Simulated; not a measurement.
# Rb2BaS2: properties of a relaxed candidate, part 4 of 4

Aim: for this structure of Rb2BaS2, see whether it has a gap, which orbitals make up the states near it and how charge is shared, tighten the relaxation, compute its phonons and locate the band edges and the effective masses.

DFT PBE, scalar-relativistic, plane waves, PAW. The steps go on from the part before.

## (9) Eigenvalues a small step from each edge

The input, input.yaml:

```yaml
crystal:
  lattice:
    - [4.9375118257, 0.0, 0.0]
    - [-2.4687559129, 4.2760106726, 0.0]
    - [0.0, 0.0, 8.6244044963]
  atoms:
    - { symbol: Rb, position: [0.6666666667, 0.3333333333, 0.3604235188] }
    - { symbol: Rb, position: [0.3333333333, 0.6666666667, 0.6395764812] }
    - { symbol: Ba, position: [0.0, 0.0, 0.0] }
    - { symbol: S, position: [0.6666666667, 0.3333333333, 0.8020654664] }
    - { symbol: S, position: [0.3333333333, 0.6666666667, 0.1979345336] }
basis:
  ecutwfc: 420
kpoints:
  mp_grid: { grid: [6, 6, 4] }
hamiltonian:
  xc: pbe
scf:
  occupations: { method: gaussian, width: 0.02 }
output:
  forces: false
  stress: false
  eigenvalues: true
  eigenstates:
    kpoints:
      - [0.166667, 0.177083, -0.5]
      - [0.182383588, 0.169224706, -0.5]
      - [0.150950412, 0.184941294, -0.5]
      - [0.166667, 0.190693965, -0.5]
      - [0.166667, 0.163472035, -0.5]
      - [0.166667, 0.177083, -0.472547668]
      - [0.166667, 0.177083, -0.527452332]
      - [0.177780306, 0.181150752, -0.5]
      - [0.155553694, 0.173015248, -0.5]
      - [0.177780306, 0.171526347, -0.48058827]
      - [0.155553694, 0.182639653, -0.51941173]
      - [0.166667, 0.186707405, -0.48058827]
      - [0.166667, 0.167458595, -0.51941173]
      - [0.175740976, 0.180404306, -0.484150389]
      - [0.157593024, 0.173761694, -0.515849611]
      - [0.0, 0.0, 0.0]
      - [0.015716588, -0.007858294, 0.0]
      - [-0.015716588, 0.007858294, 0.0]
      - [0.0, 0.013610965, 0.0]
      - [0.0, -0.013610965, 0.0]
      - [0.0, 0.0, 0.027452332]
      - [0.0, 0.0, -0.027452332]
      - [0.011113306, 0.004067752, 0.0]
      - [-0.011113306, -0.004067752, 0.0]
      - [0.011113306, -0.005556653, 0.01941173]
      - [-0.011113306, 0.005556653, -0.01941173]
      - [0.0, 0.009624405, 0.01941173]
      - [0.0, -0.009624405, -0.01941173]
      - [0.009073976, 0.003321306, 0.015849611]
      - [-0.009073976, -0.003321306, -0.015849611]
    e_range: [-3.800063, 3.800063]
checkpoint:
  read: start.run
  write: ck
  compress: false
  write_wavefunctions: false
  write_every: 100000
```

The run is started by

```console
> dft run input.yaml --threads 1 --pin off --max-ram 2560MiB --backend cpu --events-out ev --progress --plain --runs-dir out
```

The log of the run:

```text
Warning: checkpoint.read: basis.xc_grid differs: saved 2, current 1 (points along each axis for each point of the dense box; where the key is left out runs that use forces, runs that use the stress, dielectric runs by a finite field, finite-displacement phonons, runs of phonons.displacement_patterns under a GGA or a meta-GGA, phonons by method: dfpt, dielectric runs by the response, runs on support functions, runs on PAW files under a meta-GGA or a hybrid on one, runs at kind: all_electron or under a hybrid on a GGA, runs under a text's formulas of a gradient, and runs on PAW files that evaluate rPW86 or Becke's exchange or LYP's correlation can take a finer level, which can go by the root key accuracy; a number is taken as typed: the saved number, typed, holds this deck to the state's level, where the deck is accepted there); the SCF iterates at this deck's level from the saved density; a trajectory continued from that state goes on on another energy surface; basis.xc_grid: 2, typed and accepted, keeps it on the saved one
Warning: RAYON_NUM_THREADS=1 ignored (pool sized by the plan → 1); use --threads N
Engine: dft, aarch64-unknown-linux-gnu
Pseudopotentials: kind: paw
Pseudopotential: Rb, paw, valence charge 9, recommended cutoff 420 eV (normal), Rb.paw
Pseudopotential: Ba, paw, valence charge 10, recommended cutoff 420 eV (normal), Ba.paw
Pseudopotential: S, paw, valence charge 6, recommended cutoff 420 eV (normal), S.paw
Functional definition: PBE
  parameter kappa = 0.804
  parameter beta = 0.06672455060314922
  exchange = pbe_x(kappa = kappa, mu = beta*pi^2/3)
  correlation = pbe_c(beta = beta)
Crystal: 5 atoms, lattice volume = 182.086 Å³
Basis set: ecut = 420 eV, 3563 PW (Γ)
Bands: 25, of which v1, the nominal top of the filled ones, is band 20 counted from 1 (19 counted from 0)
Symmetry: 12 space group operations
Space group: P-3m1 (ITA 164), of the structure as read, at distance tolerance 5.7e-5 Å
k-points: 24 of 144
Non-local potential: Rb, projectors of the file, l = 0: 3, l = 1: 2, l = 2: 2
Non-local potential: Ba, projectors of the file, l = 0: 3, l = 1: 2, l = 2: 2, l = 3: 2
Non-local potential: S, projectors of the file, l = 0: 2, l = 1: 2, l = 2: 2
PAW form: soft (Blöchl's): semilocal exchange-correlation on the pseudo side does not see the compensation charge
PAW one-centre angular grid: Rb, 110 points (default); XC on 64 Gauss nodes
PAW one-centre angular grid: Ba, 194 points (default); XC on 64 Gauss nodes
PAW one-centre angular grid: S, 110 points (default); XC on 64 Gauss nodes
Initial density: read from a saved state, or passed on in memory by an earlier SCF of this step, an earlier step, the calling program or the single point that the run made first
Initial wavefunctions: pseudopotential atomic-orbital guess
Functional: x = pbe(κ = 0.804, μ = 0.2195149727645171), c = pbe(β = 0.06672455060314922)
iter 1 solved again at ethr=6.54e-7 eV; its pass at ethr=3.10e-3 eV (dr2=2.62e-4 eV) is discarded
SCF iter   1: F=—  HF=-14295.253614 eV  |F-HF|=—  |Δ(HF+E_count)|=         —  Δρ=2.63e-6  dr2=1.45e-8  ethr=6.54e-7  ⟨swp⟩=3.0  Hψ=5275  notcnv=0
eigensolver tolerance schedule: the retry pair's looser diagonalisation over-reported the residual by 18019.75 of it (diagonalisation noise at an unbounded share of the residual, at the tolerance the schedule requests for it); recorded, not acted on — ethr = c·dr2/N_el stays at c = 1.0e-1
preconditioner: auto → Resta (q_TF=auto, 2.119 Å⁻¹)  ε∞=3.0  [insulator: Δε(μ)=2.301 eV  Ē_g=11.345 eV  σ=0.020 eV  W_gap=1.00  n_scr=34 (ndim 8)  ℏωp=16.0 eV  f_vac=0.065  D(μ)=0.00/eV (n_scr^D=0)  ε∞_Penn≈3.0]
SCF iter   2: F=—  HF=-14295.253550 eV  |F-HF|=—  |Δ(HF+E_count)|=   6.37e-5  Δρ=1.68e-6  dr2=7.28e-9  ethr=3.63e-11  ⟨swp⟩=7.3  Hψ=2880  notcnv=0
SCF iter   3: F=-14295.253550 eV  HF=-14295.253550 eV  |F-HF|=8.23e-9  |Δ(HF+E_count)|=   1.11e-8  Δρ=8.61e-7  dr2=2.09e-9  ethr=1.82e-11  ⟨swp⟩=1.0  Hψ=1610  notcnv=0
SCF 1 converged in 3 iterations: F = -14295.253550 eV  dr2 = 2.09e-9
NSCF: frozen V_eff on 30 k-points
SCF converged after 3 iterations
Free energy (F): -14295.253550 eV
Harris-Foulkes:  -14295.253550 eV  (|F-HF|=8.23e-9)
Internal energy: -14295.253550 eV  (E = F + TS)
E sigma→0 (E₀):  -14295.253550 eV
Fermi energy:    5.334699 eV
--- Per-component energies (eV) ---
  E_band       = -228.280323
  E_kinetic    = 768.474457
  E_local      = -1697.023157  (includes V_loc(G=0)·N_el)
  E_nonlocal   = 459.785127
  E_hartree    = 473.748937
  E_xc         = -626.062671
  E_vxc        = -587.635176  (∫ρ·V_xc dr)
  E_paw        = -11662.233227  (= ΣΔE_a)
  E_vpaw       = -119.379051  (= ΣTr[D̂ρ^β])
  E_aug_tail   = -0.000000  (compensation charges beyond the density's cutoff)
  E_ewald      = -2011.943016
  E_smearing   = -0.000000  (= −TS)
  E_closure    = -0.000000  (closes the sum)
  Σ components = -14295.253550   (vs F -14295.253550, Δ=0.00e0)
--- Band table (eV; the first three rows and the last of 24) ---
  k-point 0: bands = ["-22.1265", "-22.0595", "-21.9757", "-7.6528", "-7.2233", "-7.2233", "-6.5313", "-6.2519", "-6.2519", "-6.1951", "-6.0271", "-6.0271", "-5.5712", "-5.0458", "2.9807", "3.5158", "3.5158", "3.9733", "4.0335", "4.0335", "6.4849", "8.2552", "8.2552", "8.8709", "9.4393"]
  k-point 1: bands = ["-22.1241", "-22.0636", "-21.9739", "-7.6477", "-7.2234", "-7.2234", "-6.5072", "-6.2823", "-6.2509", "-6.2509", "-6.0281", "-6.0281", "-5.4561", "-5.1003", "3.0083", "3.4861", "3.4861", "3.8318", "4.0751", "4.0751", "6.8322", "8.3491", "8.3491", "8.5508", "9.2696"]
  k-point 2: bands = ["-22.1215", "-22.0679", "-21.9722", "-7.6426", "-7.2234", "-7.2234", "-6.4499", "-6.3913", "-6.2498", "-6.2498", "-6.0292", "-6.0292", "-5.2700", "-5.2375", "3.0446", "3.4600", "3.4600", "3.6956", "4.1133", "4.1133", "7.3824", "7.9675", "8.4702", "8.4702", "9.2295"]
  k-point 23: bands = ["-22.1083", "-22.0163", "-22.0163", "-7.5232", "-7.5232", "-7.4259", "-6.5784", "-6.5784", "-6.3825", "-6.0949", "-6.0949", "-6.0406", "-5.0541", "-5.0541", "3.4118", "3.5484", "3.5484", "3.9017", "3.9017", "4.0720", "7.7037", "8.3851", "8.7745", "8.7745", "9.6578"]
```

Run time: 12 s. Hardware: 1 thread of Arm Neoverse V1, shared host; peak memory 0.41 GiB.

The search puts the valence top at k = (0.167, 0.177, -0.500) and the conduction bottom at (0.000, 0.000, 0.000), 2.30 eV apart.

Curvature masses (electron masses; step 0.02 1/Å; n/a where the band is flat or the point is no extremum):

```
 carrier  band     x     y     z  [110]  [101]  [011]  [111]
    hole    20  3.41  1.77  3.79   1.58   4.24   2.26   1.99
electron    21  0.32  0.32  0.32   0.32   0.32   0.32   0.32
```

Spin-orbit coupling is left out. 

## (10) What came out

What follows sums up all 4 parts.

| quantity | value |
| --- | --- |
| gap | 2.30 eV, indirect on the path |
| Bader charges | Rb +0.73, Ba +1.44, S -1.46 e |
| highest frequency on the q mesh (Γ without the LO field) | 204 cm⁻¹ |
| zero-point energy | 19.4 meV/atom |
| S and C_V at 300 K | 5.55 and 2.92 k_B/atom |
| gap over the zone | 2.30 eV, indirect |
| valence top, conduction bottom (fractional k) | (0.167, 0.177, -0.500), (0.000, 0.000, 0.000) |
| hole masses | 1.58 to 4.24 m0 along the directions sampled |
| electron masses | 0.32 to 0.32 m0 along the directions sampled |

What this shows: The gap is 2.30 eV, with the valence top between H and A and the conduction bottom at Γ on the path. Of the projected weight, the top eV of the valence band is S 3p (93 %). Bader charges of up to 1.5 e point to largely ionic bonding. ELF agrees: its highest values form a closed shell around S. On the 2×2×1 q mesh all modes are real. The q mesh is coarse, so values between its points are rough. At 300 K the heat capacity has reached 97 % of the Dulong–Petit value, so most modes are already excited. Electron masses come out at 0.32 and hole masses at 1.58 to 4.24 m0. These cover the sampled directions only.
